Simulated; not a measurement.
**MgVCl2O: the effect of target pressure**

Crystal: MgVCl2O.

```
V Cl Mg O
1.0
     6.62034   -1.96158    0.00000
     6.62034    1.96158    0.00000
    -1.39572    0.00000    4.08633
V Cl Mg O
1 2 1 1
Direct
  0.00143 0.00143 0.97846
  0.63023 0.63023 0.11155
  0.36778 0.36778 0.84648
  0.49092 0.49092 0.46643
  0.99610 0.99610 0.47359
```

The cell comes from a database or a generator and needn't be the stable form of this composition.

Alike in all runs:

| Item | Value |
| --- | --- |
| Program | unnamed code |
| Task | relaxation of cell and atoms |
| Functional | PBEsol |
| Potentials or basis | built-in PAW |
| Cutoff | 420 eV (not typed: the program's choice for these potentials) |
| k mesh | 7 × 7 × 7 |
| Occupations | fermi-dirac, width 0.05 eV |
| Spin | collinear spin, ferromagnetic start |
| Starting moments | [2.0, 0.0, 0.0, 0.0, 0.0] μB |

Each run relaxes the cell or the atoms first.

Task: One run gave: relaxed volume 16.61 Å³/atom; gap on the mesh 0.24 eV. Which target pressure did it use?
A. 10 GPa
B. 5 GPa
C. 2 GPa
D. 0 GPa

Result: C.

```tsv
target pressure	relaxed volume (Å³/atom)	gap on the mesh (eV)
0 GPa	19.22	0.25
2 GPa	16.61	0.24
5 GPa	15.46	0.19
10 GPa	14.39	none
```

Caveats: the plane-wave basis is chosen anew once the cell has moved, so the energies of steps on either side of that aren't comparable; the PAW data sets come from PBE, with cores solved anew for the run's functional, which leaves a small shift of forces and pressure; odd divisions of the mesh miss points on the zone boundary, where band edges often lie, so the gap on the mesh can be too wide (some runs); the volume moved by over 15 % (some runs); semilocal functionals often make such compounds metallic where correlation or magnetic order opens a gap, which also shifts bond lengths (some runs).

A k mesh can miss the band edges.

A gap of «none» marks a metal or a gap under the smearing width.

Cost: 4 timed runs behind this (PBEsol cell relaxation; inputs of 5 atoms) took 5.8 to 7.3 min of wall time each, on 2 threads of Arm Neoverse V2. Launch command: `dft run input.yaml --threads 2 --pin off --max-ram 5632MiB --backend cpu --events-out ev --progress --plain --runs-dir out`. The hosts were shared with other jobs. The program was a development build.
